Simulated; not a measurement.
# Al2InN3: symmetry broken, then relaxed, part 2 of 3

This session takes Al2InN3 and sets out to disturb the structure and relax it again.

DFT PBEsol, scalar-relativistic, plane waves, PAW. Earlier steps stand in the parts before.

## (8) Relaxation of the disturbed structure

Input file input.yaml:

```yaml
crystal:
  lattice:
    - [4.9040913157, -2.8461129576, 0.0138297138]
    - [4.8487813243, 2.7499313283, -0.025870446]
    - [-0.0064260956, -0.036844705, 5.2248263916]
  atoms:
    - { symbol: Al, position: [0.0106179734, 0.3317668826, 0.9914899484] }
    - { symbol: Al, position: [0.6766250963, 1.0094810173, 1.0183191351] }
    - { symbol: Al, position: [1.0349165131, 0.664896391, 0.4793314079] }
    - { symbol: Al, position: [0.3245269327, 0.0336383295, 0.5012603514] }
    - { symbol: In, position: [0.2845087339, 0.6855343548, 0.9818958822] }
    - { symbol: In, position: [0.7092036255, 0.3086761226, 0.4788471177] }
    - { symbol: "N", position: [-0.0226857962, 0.3366276192, 0.3737098965] }
    - { symbol: "N", position: [0.665590883, 0.9613058596, 0.3739099701] }
    - { symbol: "N", position: [0.9368818749, 0.6652554751, 0.8208336194] }
    - { symbol: "N", position: [0.346023247, 0.0180911899, 0.8499629208] }
    - { symbol: "N", position: [0.2940182291, 0.7312897295, 0.409252807] }
    - { symbol: "N", position: [0.7397726871, 0.2534370289, 0.8971868834] }
basis:
  ecutwfc: 420
kpoints:
  mp_grid: { grid: [6, 6, 4] }
hamiltonian:
  xc: pbesol
scf:
  occupations: { method: gaussian, width: 0.05 }
output:
  forces: true
  stress: true
  eigenvalues: true
relax:
  adjacent_minimum: "off"
  f_tol: 0.01
  max_steps: 80
  cell: { stress_tol: 0.1 }
```

Run with:

```console
> dft run input.yaml --threads 2 --pin off --max-ram 5120MiB --backend cpu --events-out ev --progress --plain --runs-dir out
```

What it wrote:

```text
Warning: RAYON_NUM_THREADS=2 ignored (pool sized by the plan → 2); use --threads N
Engine: dft, aarch64-unknown-linux-gnu
Pseudopotentials: kind: paw
Pseudopotential: Al, paw, valence charge 3, recommended cutoff 420 eV (normal), Al.paw
Pseudopotential: In, paw, valence charge 13, recommended cutoff 420 eV (normal), In.paw
Pseudopotential: N, paw, valence charge 5, recommended cutoff 420 eV (normal), N.paw
Functional definition: PBEsol
  exchange = pbesol_x
  correlation = pbesol_c
Crystal: 12 atoms, lattice volume = 142.558 Å³
Basis set: ecut = 420 eV, 2793 PW (Γ), exchange–correlation on 80×80×72 points (8 copies of the dense FFT grid, shifted against one another)
Bands: 46, of which v1, the nominal top of the filled ones, is band 34 counted from 1 (33 counted from 0)
Symmetry: 1 space group operations
Space group: P1 (ITA 1), of the structure as read, at distance tolerance 5.2e-5 Å
k-points: 76 of 144 (time reversal used)
Non-local potential: Al, projectors of the file, l = 0: 2, l = 1: 2, l = 2: 1
Non-local potential: In, projectors of the file, l = 0: 2, l = 1: 2, l = 2: 2, l = 3: 2
Non-local potential: N, projectors of the file, l = 0: 2, l = 1: 2, l = 2: 1
PAW form: soft (Blöchl's): semilocal exchange-correlation on the pseudo side does not see the compensation charge
PAW frozen core: Al, regenerated for the run's functional, and the local potential with it (the file was generated under x = pbe(κ = 0.804, μ = 0.2195149727645171), c = pbe(β = 0.06672455060314922))
PAW frozen core: In, regenerated for the run's functional, and the local potential with it (the file was generated under x = pbe(κ = 0.804, μ = 0.2195149727645171), c = pbe(β = 0.06672455060314922))
PAW frozen core: N, regenerated for the run's functional, and the local potential with it (the file was generated under x = pbe(κ = 0.804, μ = 0.2195149727645171), c = pbe(β = 0.06672455060314922))
PAW one-centre angular grid: Al, 110 points (default); XC on 64 Gauss nodes
PAW one-centre angular grid: In, 590 points (default); XC on 64 Gauss nodes
PAW one-centre angular grid: N, 110 points (default); XC on 64 Gauss nodes
Initial density: superposition of atomic densities (neutral atoms: chi_scale 0, normalization atom), corrected by the library's trained network
Initial wavefunctions: pseudopotential atomic-orbital guess
Functional: x = pbesol(κ = 0.804, μ = 0.12345679012345678), c = pbesol(β = 0.046)
SCF iter   1: F=—  HF=-15426.557576 eV  |F-HF|=—  |Δ(HF+E_count)|=         —  Δρ=1.23e-2  dr2=2.37e-1  ethr=1.77e-3  ⟨swp⟩=6.4  Hψ=16381  notcnv=0  defer=170
preconditioner: auto → Resta (q_TF=auto, 2.412 Å⁻¹)  ε∞=4.4  [insulator: Δε(μ)=1.530 eV  Ē_g=13.969 eV  σ=0.050 eV  W_gap=1.00  n_scr=28 (ndim 8)  ℏωp=25.6 eV  f_vac=0.000  D(μ)=0.00/eV (n_scr^D=0)  ε∞_Penn≈4.4]
SCF iter   2: F=—  HF=-15426.502800 eV  |F-HF|=—  |Δ(HF+E_count)|=   5.48e-2  Δρ=4.22e-3  dr2=3.26e-2  ethr=3.49e-4  ⟨swp⟩=2.9  Hψ=5734  notcnv=0  defer=449
SCF iter   3: F=—  HF=-15426.494693 eV  |F-HF|=—  |Δ(HF+E_count)|=   8.11e-3  Δρ=8.12e-4  dr2=9.54e-4  ethr=4.80e-5  ⟨swp⟩=2.0  Hψ=4503  notcnv=0  defer=449
SCF iter   4: F=—  HF=-15426.494501 eV  |F-HF|=—  |Δ(HF+E_count)|=   1.92e-4  Δρ=1.08e-4  dr2=1.70e-5  ethr=1.40e-6  ⟨swp⟩=2.4  Hψ=5048  notcnv=0  defer=449
SCF iter   5: F=—  HF=-15426.494573 eV  |F-HF|=—  |Δ(HF+E_count)|=   7.19e-5  Δρ=3.25e-5  dr2=1.70e-6  ethr=2.49e-8  ⟨swp⟩=2.2  Hψ=5335  notcnv=0  defer=449
SCF iter   6: F=-15426.494574 eV  HF=-15426.494574 eV  |F-HF|=2.48e-9  |Δ(HF+E_count)|=   5.16e-7  Δρ=6.94e-6  dr2=7.46e-8  ethr=1.47e-10  ⟨swp⟩=10.4  Hψ=19715  notcnv=0
SCF 1 converged in 6 iterations: F = -15426.494574 eV  dr2 = 7.46e-8
relax step   1: F+E_penalty+E_count = -15426.49457373 eV  Δ(F+E_penalty+E_count) = +0.000e0 eV  max|allowed force component| = 1.401e1 eV/Å  Δτ_max = 0.0000 Å  P = +9.448 GPa  Ω = 142.558 Å³  (6 SCF iters, dr2 threshold 1.00e-7 eV, accepted)
Crystal: 12 atoms, lattice volume = 144.480 Å³
Basis set: ecut = 420 eV, 2821 PW (Γ), exchange–correlation on 80×80×72 points (8 copies of the dense FFT grid, shifted against one another)
Initial density: handed on by an earlier stage of this run
Initial wavefunctions: those handed on with the density
iter 1 solved again at ethr=1.01e-3 eV; its pass at ethr=3.10e-3 eV (dr2=6.85e-1 eV) is discarded
SCF iter   1: F=—  HF=-15430.632982 eV  |F-HF|=—  |Δ(HF+E_count)|=         —  Δρ=2.35e-2  dr2=6.89e-1  ethr=1.01e-3  ⟨swp⟩=2.3  Hψ=17927  notcnv=0
preconditioner: auto → Resta (q_TF=auto, 2.406 Å⁻¹)  ε∞=4.2  [insulator: Δε(μ)=1.984 eV  Ē_g=14.208 eV  σ=0.050 eV  W_gap=1.00  n_scr=28 (ndim 8)  ℏωp=25.5 eV  f_vac=0.000  D(μ)=0.00/eV (n_scr^D=0)  ε∞_Penn≈4.2]
SCF iter   2: F=—  HF=-15430.444553 eV  |F-HF|=—  |Δ(HF+E_count)|=   1.88e-1  Δρ=1.02e-2  dr2=1.25e-1  ethr=1.01e-3  ⟨swp⟩=2.1  Hψ=6506  notcnv=0
SCF iter   3: F=—  HF=-15430.409110 eV  |F-HF|=—  |Δ(HF+E_count)|=   3.54e-2  Δρ=1.84e-3  dr2=4.95e-3  ethr=1.84e-4  ⟨swp⟩=2.7  Hψ=6578  notcnv=0
SCF iter   4: F=—  HF=-15430.408236 eV  |F-HF|=—  |Δ(HF+E_count)|=   8.74e-4  Δρ=2.96e-4  dr2=2.02e-4  ethr=7.28e-6  ⟨swp⟩=2.3  Hψ=5724  notcnv=0
SCF iter   5: F=—  HF=-15430.408407 eV  |F-HF|=—  |Δ(HF+E_count)|=   1.71e-4  Δρ=6.76e-5  dr2=1.32e-5  ethr=2.98e-7  ⟨swp⟩=2.6  Hψ=6031  notcnv=0
SCF iter   6: F=-15430.408404 eV  HF=-15430.408404 eV  |F-HF|=4.91e-7  |Δ(HF+E_count)|=   2.48e-6  Δρ=2.07e-5  dr2=8.31e-7  ethr=1.76e-9  ⟨swp⟩=9.9  Hψ=17274  notcnv=0
SCF 2 converged in 6 iterations: F = -15430.408404 eV  dr2 = 8.31e-7
relax step   2: F+E_penalty+E_count = -15430.40840361 eV  Δ(F+E_penalty+E_count) = -3.914e0 eV  max|allowed force component| = 4.456e0 eV/Å  Δτ_max = 0.1976 Å  P = +0.376 GPa  Ω = 144.480 Å³  energy of the carried Pulay correction = -5.564e-3 eV  (6 SCF iters, dr2 threshold 1.20e-6 eV, accepted)
Crystal: 12 atoms, lattice volume = 141.642 Å³
Basis set: ecut = 420 eV, 2795 PW (Γ), exchange–correlation on 80×80×72 points (8 copies of the dense FFT grid, shifted against one another)
iter 1 solved again at ethr=5.95e-4 eV; its pass at ethr=3.10e-3 eV (dr2=4.05e-1 eV) is discarded
SCF iter   1: F=—  HF=-15431.626437 eV  |F-HF|=—  |Δ(HF+E_count)|=         —  Δρ=1.65e-2  dr2=4.07e-1  ethr=5.95e-4  ⟨swp⟩=2.9  Hψ=19082  notcnv=0
preconditioner: auto → Resta (q_TF=auto, 2.414 Å⁻¹)  ε∞=4.2  [insulator: Δε(μ)=2.314 eV  Ē_g=14.365 eV  σ=0.050 eV  W_gap=1.00  n_scr=26 (ndim 8)  ℏωp=25.7 eV  f_vac=0.000  D(μ)=0.00/eV (n_scr^D=0)  ε∞_Penn≈4.2]
SCF iter   2: F=—  HF=-15431.515946 eV  |F-HF|=—  |Δ(HF+E_count)|=   1.10e-1  Δρ=6.84e-3  dr2=7.18e-2  ethr=5.95e-4  ⟨swp⟩=2.7  Hψ=6752  notcnv=0  defer=8
SCF iter   3: F=—  HF=-15431.495529 eV  |F-HF|=—  |Δ(HF+E_count)|=   2.04e-2  Δρ=1.32e-3  dr2=2.36e-3  ethr=1.06e-4  ⟨swp⟩=2.6  Hψ=6370  notcnv=0  defer=8
SCF iter   4: F=—  HF=-15431.495119 eV  |F-HF|=—  |Δ(HF+E_count)|=   4.10e-4  Δρ=2.05e-4  dr2=6.94e-5  ethr=3.47e-6  ⟨swp⟩=2.4  Hψ=5348  notcnv=0  defer=8
SCF iter   5: F=—  HF=-15431.495496 eV  |F-HF|=—  |Δ(HF+E_count)|=   3.77e-4  Δρ=4.12e-5  dr2=2.47e-6  ethr=1.02e-7  ⟨swp⟩=2.0  Hψ=6076  notcnv=0  defer=8
SCF iter   6: F=-15431.495496 eV  HF=-15431.495496 eV  |F-HF|=7.92e-8  |Δ(HF+E_count)|=   3.74e-7  Δρ=1.13e-5  dr2=1.69e-7  ethr=1.76e-9  ⟨swp⟩=8.7  Hψ=16425  notcnv=0
SCF 3 converged in 6 iterations: F = -15431.495496 eV  dr2 = 1.69e-7
relax step   3: F+E_penalty+E_count = -15431.49549596 eV  Δ(F+E_penalty+E_count) = -1.087e0 eV  max|allowed force component| = 1.786e-1 eV/Å  Δτ_max = 0.1440 Å  P = +1.212 GPa  Ω = 141.642 Å³  energy of the carried Pulay correction = +2.675e-3 eV  (6 SCF iters, dr2 threshold 1.20e-6 eV, accepted)
[... 12 lines left out ...]
relax step   4: F+E_penalty+E_count = -15431.48461235 eV  Δ(F+E_penalty+E_count) = +1.088e-2 eV  max|allowed force component| = 2.520e-1 eV/Å  Δτ_max = 0.0440 Å  P = -1.297 GPa  Ω = 143.541 Å³  energy of the carried Pulay correction = -2.854e-3 eV  (6 SCF iters, dr2 threshold 1.20e-6 eV, rejected (line search))
[... 12 lines left out ...]
relax step   5: F+E_penalty+E_count = -15431.51158972 eV  Δ(F+E_penalty+E_count) = -1.609e-2 eV  max|allowed force component| = 8.515e-3 eV/Å  Δτ_max = 0.0252 Å  P = +0.021 GPa  Ω = 142.522 Å³  energy of the carried Pulay correction = +1.034e-4 eV  (7 SCF iters, accepted)
[... 12 lines left out ...]
relax step   6: F+E_penalty+E_count = -15431.51237071 eV  Δ(F+E_penalty+E_count) = -7.810e-4 eV  max|allowed force component| = 8.550e-3 eV/Å  Δτ_max = 0.0000 Å  P = +0.035 GPa  Ω = 142.522 Å³  stress off target by 1.14e-1 GPa  SCF on the basis re-selected at this cell (its energy is not comparable with the rows above)  (6 SCF iters)
[... 13 lines left out ...]
relax step   7: F+E_penalty+E_count = -15431.51231026 eV  Δ(F+E_penalty+E_count) = +6.044e-5 eV  max|allowed force component| = 1.586e-3 eV/Å  Δτ_max = 0.0013 Å  P = -0.010 GPa  Ω = 142.559 Å³  energy of the carried Pulay correction = -1.081e-4 eV  (6 SCF iters, dr2 threshold 3.23e-8 eV, accepted)
iter 1 solved again at ethr=7.07e-8 eV; its pass at ethr=3.10e-3 eV (dr2=4.81e-5 eV) is discarded
SCF iter   1: F=—  HF=-15431.512081 eV  |F-HF|=—  |Δ(HF+E_count)|=         —  Δρ=5.27e-6  dr2=8.22e-9  ethr=7.07e-8  ⟨swp⟩=3.3  Hψ=26178  notcnv=0
eigensolver tolerance schedule: the retry pair's looser diagonalisation over-reported the residual by 5851.78 of it (diagonalisation noise at 0.15 of the residual, at the tolerance the schedule requests for it); recorded, not acted on — ethr = c·dr2/N_el stays at c = 1.0e-1
preconditioner: auto → Resta (q_TF=auto, 2.412 Å⁻¹)  ε∞=4.2  [insulator: Δε(μ)=2.245 eV  Ē_g=14.286 eV  σ=0.050 eV  W_gap=1.00  n_scr=26 (ndim 8)  ℏωp=25.6 eV  f_vac=0.000  D(μ)=0.00/eV (n_scr^D=0)  ε∞_Penn≈4.2]
SCF iter   2: F=—  HF=-15431.512448 eV  |F-HF|=—  |Δ(HF+E_count)|=   3.67e-4  Δρ=2.82e-6  dr2=2.36e-9  ethr=1.21e-11  ⟨swp⟩=3.1  Hψ=8210  notcnv=0
SCF iter   3: F=—  HF=-15431.512448 eV  |F-HF|=—  |Δ(HF+E_count)|=   3.73e-9  Δρ=1.85e-6  dr2=8.72e-10  ethr=3.48e-12  ⟨swp⟩=1.0  Hψ=3496  notcnv=0
iter 4 did not close the SCF: its close was put off for the readings that it lacked (scf_convergence_deferred on its scf_iter line)
SCF iter   4: F=-15431.512448 eV  HF=-15431.512448 eV  |F-HF|=2.00e-11  |Δ(HF+E_count)|=   3.24e-9  Δρ=1.62e-7  dr2=9.27e-12  ethr=1.28e-12  ⟨swp⟩=2.1  Hψ=4787  notcnv=0
iter 5 did not close the SCF: its close was put off for the readings that it lacked (scf_convergence_deferred on its scf_iter line)
SCF iter   5: F=-15431.512448 eV  HF=-15431.512448 eV  |F-HF|=3.64e-12  |Δ(HF+E_count)|=  1.82e-11  Δρ=1.72e-8  dr2=3.39e-13  ethr=1.00e-12  ⟨swp⟩=1.0  Hψ=3496  notcnv=0
iter 6 did not close the SCF: its close was put off for the readings that it lacked (scf_convergence_deferred on its scf_iter line)
SCF iter   6: F=-15431.512448 eV  HF=-15431.512448 eV  |F-HF|=5.46e-12  |Δ(HF+E_count)|=  3.64e-12  Δρ=4.38e-9  dr2=2.64e-14  ethr=1.00e-12  ⟨swp⟩=1.0  Hψ=3496  notcnv=0
iter 7 did not close the SCF: its close was put off for the readings that it lacked (scf_convergence_deferred on its scf_iter line)
SCF iter   7: F=-15431.512448 eV  HF=-15431.512448 eV  |F-HF|=3.64e-12  |Δ(HF+E_count)|=  1.82e-12  Δρ=2.14e-9  dr2=3.52e-15  ethr=1.00e-12  ⟨swp⟩=1.0  Hψ=3496  notcnv=0
SCF iter   8: F=-15431.512448 eV  HF=-15431.512448 eV  |F-HF|=1.82e-12  |Δ(HF+E_count)|=    0.00e0  Δρ=7.75e-10  dr2=3.62e-16  ethr=1.00e-12  ⟨swp⟩=1.3  Hψ=7693  notcnv=0
SCF 8 converged in 8 iterations: F = -15431.512448 eV  dr2 = 3.62e-16
relax step   8: F+E_penalty+E_count = -15431.51244801 eV  Δ(F+E_penalty+E_count) = -1.377e-4 eV  max|allowed force component| = 1.589e-3 eV/Å  Δτ_max = 0.0000 Å  P = -0.008 GPa  Ω = 142.559 Å³  stress off target by 1.14e-2 GPa  SCF on the basis re-selected at this cell (its energy is not comparable with the rows above)  (8 SCF iters)
basis re-selected at this cell: Δ(F+E_penalty+E_count) = -1.377e-4 eV, ΔP = +0.001 GPa vs the last step (what re-selecting the basis moved, of the pressure what is left beyond the Pulay correction that the steps carried, after the strain that the cell walked since its last selection, with what the two solves' SCF thresholds leave and, on support functions, any second-order correction that the steps lacked; it is no measure of the basis error at this ecutwfc). This SCF's stress stands 1.14e-2 GPa from its target on what of the cell is left free (relax.cell.stress_tol is 1.00e-1 GPa) and its largest allowed force component is 1.59e-3 eV/Å (relax.f_tol is 1.00e-2 eV/Å): within both
SCF converged after 8 iterations
Free energy (F): -15431.512448 eV
Harris-Foulkes:  -15431.512448 eV  (|F-HF|=1.82e-12)
Internal energy: -15431.512448 eV  (E = F + TS)
E sigma→0 (E₀):  -15431.512448 eV
Fermi energy:    9.211820 eV
--- Per-component energies (eV) ---
  E_band       = 51.935945
  E_kinetic    = 1381.395477
  E_local      = -3690.720384  (includes V_loc(G=0)·N_el)
  E_nonlocal   = 1054.963971
  E_hartree    = 1415.727866
  E_xc         = -946.609104
  E_vxc        = -779.290430  (∫ρ·V_xc dr)
  E_paw        = -10729.636297  (= ΣΔE_a)
  E_vpaw       = -745.869020  (= ΣTr[D̂ρ^β])
  E_aug_tail   = 0.000601  (compensation charges beyond the density's cutoff)
  E_ewald      = -3917.351530
  E_core_change = 0.716954  (= ΣΔE_core)
  E_smearing   = -0.000000  (= −TS)
  E_closure    = 0.000000  (closes the sum)
  Σ components = -15431.512448   (vs F -15431.512448, Δ=0.00e0)
--- Forces (eV/Å), atoms counted from 1 ---
  atom   1  Al     0.00010066    -0.00019133     0.00036803
  atom   2  Al    -0.00039653     0.00048647     0.00033183
  atom   3  Al    -0.00049707     0.00023008    -0.00039890
  atom   4  Al     0.00055187     0.00008584    -0.00030839
  atom   5  In     0.00025302     0.00027261     0.00002592
  atom   6  In    -0.00003426    -0.00067257     0.00017149
  atom   7  N      0.00158864    -0.00035068    -0.00017244
  atom   8  N     -0.00116475     0.00000636     0.00008944
  atom   9  N     -0.00104502     0.00013129    -0.00009861
  atom  10  N      0.00071904    -0.00016939     0.00010844
  atom  11  N     -0.00031644    -0.00023961     0.00009752
  atom  12  N      0.00024085     0.00041093    -0.00022748
  max |Σ_I F_I| component: 1.31e-5 eV/Å
--- Stress (GPa, compression-positive) ---
       -0.009855       0.002881       0.000373
        0.002881      -0.005897       0.000712
        0.000373       0.000712      -0.009732
  P = ⅓ Tr σ = -0.0085 GPa (-0.085 kbar)
--- Band table (eV; the first three rows and the last of 76) ---
  k-point 0: bands = ["-6.7123", "-6.1034", "-5.7623", "-5.5555", "-5.5072", "-5.3725", "-4.6718", "-4.6108", "-4.6017", "-4.5354", "-4.4368", "-3.8384", "-3.4942", "-3.4585", "-3.1517", "-2.8992", "2.3289", "3.4360", "3.5456", "3.7896", "3.9497", "4.5618", "4.5836", "5.5509", "5.7213", "5.7324", "5.9214", "5.9279", "6.0314", "7.4562", "7.4665", "8.0270", "8.0305", "8.0892", "10.3344", "12.6173", "13.1931", "13.5463", "15.7813", "15.8333", "15.9406", "16.1854", "17.0479", "17.0673", "17.5387", "18.2981"]
  k-point 1: bands = ["-6.5408", "-6.0671", "-5.6827", "-5.5452", "-5.5120", "-5.4452", "-4.6473", "-4.6391", "-4.5944", "-4.5501", "-4.4588", "-4.0537", "-3.4731", "-3.4463", "-3.2057", "-3.1050", "3.0612", "3.3591", "3.3663", "3.8001", "3.8267", "3.9208", "3.9598", "5.4010", "5.4276", "6.2925", "6.4038", "6.6301", "6.9652", "7.1387", "7.5336", "7.6332", "7.9160", "7.9588", "11.2440", "12.7448", "13.8759", "14.0870", "15.4018", "15.5356", "15.6828", "15.8496", "16.0239", "16.2028", "17.2425", "17.3248"]
  k-point 2: bands = ["-6.1878", "-6.1877", "-5.5585", "-5.5584", "-5.5258", "-5.5257", "-4.6138", "-4.6137", "-4.5760", "-4.5758", "-4.4388", "-4.4388", "-3.4428", "-3.4426", "-3.2508", "-3.2507", "3.0721", "3.0722", "3.4753", "3.4754", "4.5170", "4.5171", "4.5492", "4.5493", "4.9292", "4.9294", "6.9286", "6.9288", "7.6246", "7.6247", "7.6980", "7.6981", "7.9299", "7.9300", "12.4667", "12.4668", "14.8295", "14.8297", "14.8438", "14.8439", "15.2621", "15.2622", "15.4173", "15.4174", "17.0463", "17.0463"]
  k-point 75: bands = ["-5.9007", "-5.9006", "-5.8577", "-5.8576", "-5.2238", "-5.2237", "-4.6027", "-4.6026", "-4.5997", "-4.5996", "-4.2242", "-4.2241", "-4.0194", "-4.0193", "-3.4707", "-3.4706", "2.6522", "2.6523", "3.7821", "3.7823", "4.2848", "4.2849", "6.2830", "6.2832", "6.3087", "6.3088", "6.4141", "6.4143", "6.9278", "6.9279", "7.1374", "7.1375", "7.4289", "7.4291", "12.7306", "12.7308", "13.6903", "13.6906", "13.9063", "13.9064", "15.3896", "15.3897", "16.8692", "16.8693", "17.2500", "17.2501"]
--- Relaxed structure (6 steps of the walk, 5 accepted, 2 SCFs on fresh bases) ---
  F+E_penalty+E_count = -15431.51244801 eV   max|allowed force component| = 1.589e-3 eV/Å   (the final SCF, on the basis selected at the relaxed cell)
  cell:  # Å, volume = 142.5587 Å³
    - [4.878535074543085, -2.805639230597841, 1.8463748110639222e-6]
    - [4.878450235986011, 2.805486202610534, -2.2217652984050235e-5]
    - [-9.822094043810542e-6, -2.0313049609956002e-5, 5.207845965046509]
  atoms:
    - { symbol: Al, position: [0.007983024551739626, 0.334988426581088, 0.9916721868573874] }
    - { symbol: Al, position: [0.6650198494317539, 0.9920104288880425, 0.9916714827675717] }
    - { symbol: Al, position: [0.9920188973761734, 0.6650116792863735, 0.4916772673179384] }
    - { symbol: Al, position: [0.33498567098804827, 0.007985111744576652, 0.49167610755407226] }
    - { symbol: In, position: [0.3221811312384449, 0.6778181756344633, 0.9871871904137285] }
    - { symbol: In, position: [0.6778108004963368, 0.32218768766384825, 0.4871853576372523] }
    - { symbol: N, position: [0.03537024221855144, 0.33339626108060605, 0.35622107405227205] }
    - { symbol: N, position: [0.6666017554571684, 0.964615315945671, 0.35621795801644485] }
    - { symbol: N, position: [0.9646260253168448, 0.666600133028129, 0.8562191371192667] }
    - { symbol: N, position: [0.33340257493731945, 0.035386460771897096, 0.8562182549340781] }
    - { symbol: N, position: [0.29995907190718873, 0.7000398338141101, 0.40502517083601397] }
    - { symbol: N, position: [0.7000409558804298, 0.2999604855611933, 0.9050287523939738] }
```

Wall time 3.4 min (2 threads of Arm Neoverse V2, shared host); peak memory 0.65 GiB.

Step by step:

| step | E - E(step 1) (eV/cell) | largest force component (eV/Å) | pressure (GPa) | volume (Å³) |
| --- | --- | --- | --- | --- |
| 1 | 0.0000 | 14.0122 | 9.45 | 142.56 |
| 2 | -3.9138 | 4.4557 | 0.38 | 144.48 |
| 3 | -5.0009 | 0.1786 | 1.21 | 141.64 |
| 4 | -4.9900 | 0.2520 | -1.30 | 143.54 |
| 5 | -5.0170 | 0.0085 | 0.02 | 142.52 |
| 6 | -5.0178 | 0.0086 | 0.04 | 142.52 |
| 7 | -5.0177 | 0.0016 | -0.01 | 142.56 |
| 8 | -5.0179 | 0.0016 | -0.01 | 142.56 |

Step 1 is the start. Steps 6, 8 each repeat the geometry before them on a plane-wave basis chosen anew, so the energy can jump there without any move. Step 4 was tried and not accepted.

|  | before | after | change |
| --- | --- | --- | --- |
| a (Å) | 5.670 | 5.628 | -0.7 % |
| b (Å) | 5.574 | 5.628 | +1.0 % |
| c (Å) | 5.225 | 5.208 | -0.3 % |
| α (°) | 90.53 | 90.00 | -0.6 % |
| β (°) | 89.72 | 90.00 | +0.3 % |
| γ (°) | 59.69 | 59.81 | +0.2 % |
| volume (Å³/atom) | 11.88 | 11.88 | 0.0 % |
| shortest distance (Å) | 1.694 | 1.893 | +11.7 % |
| space group (0.01 Å) | P1 | Cmc2_1 | changed |

## (9) The disturbance

All atoms moved at random, sigma 0.15 Å a component, cell strained at random, sigma 0.06. Displacements in the unstrained cell, with the mean shift removed:

| atom | ux (Å) | uy (Å) | uz (Å) |
| --- | --- | --- | --- |
| Al1 | -0.063 | -0.232 | 0.007 |
| Al2 | -0.201 | -0.120 | 0.051 |
| Al3 | -0.097 | -0.169 | -0.106 |
| Al4 | -0.106 | 0.115 | -0.152 |
| In5 | -0.141 | -0.087 | 0.274 |
| In6 | 0.021 | 0.029 | 0.191 |
| N7 | -0.067 | -0.160 | -0.067 |
| N8 | 0.242 | 0.099 | -0.190 |
| N9 | 0.139 | 0.225 | 0.019 |
| N10 | -0.005 | -0.082 | 0.078 |
| N11 | 0.156 | 0.188 | 0.006 |
| N12 | 0.124 | 0.195 | -0.109 |

Strain (xx, yy, zz, yz, xz, xy; engineering shear): (-0.0180, -0.0239, -0.0173, 0.0473, 0.0966, 0.0685).

[end of part 2 of 3]
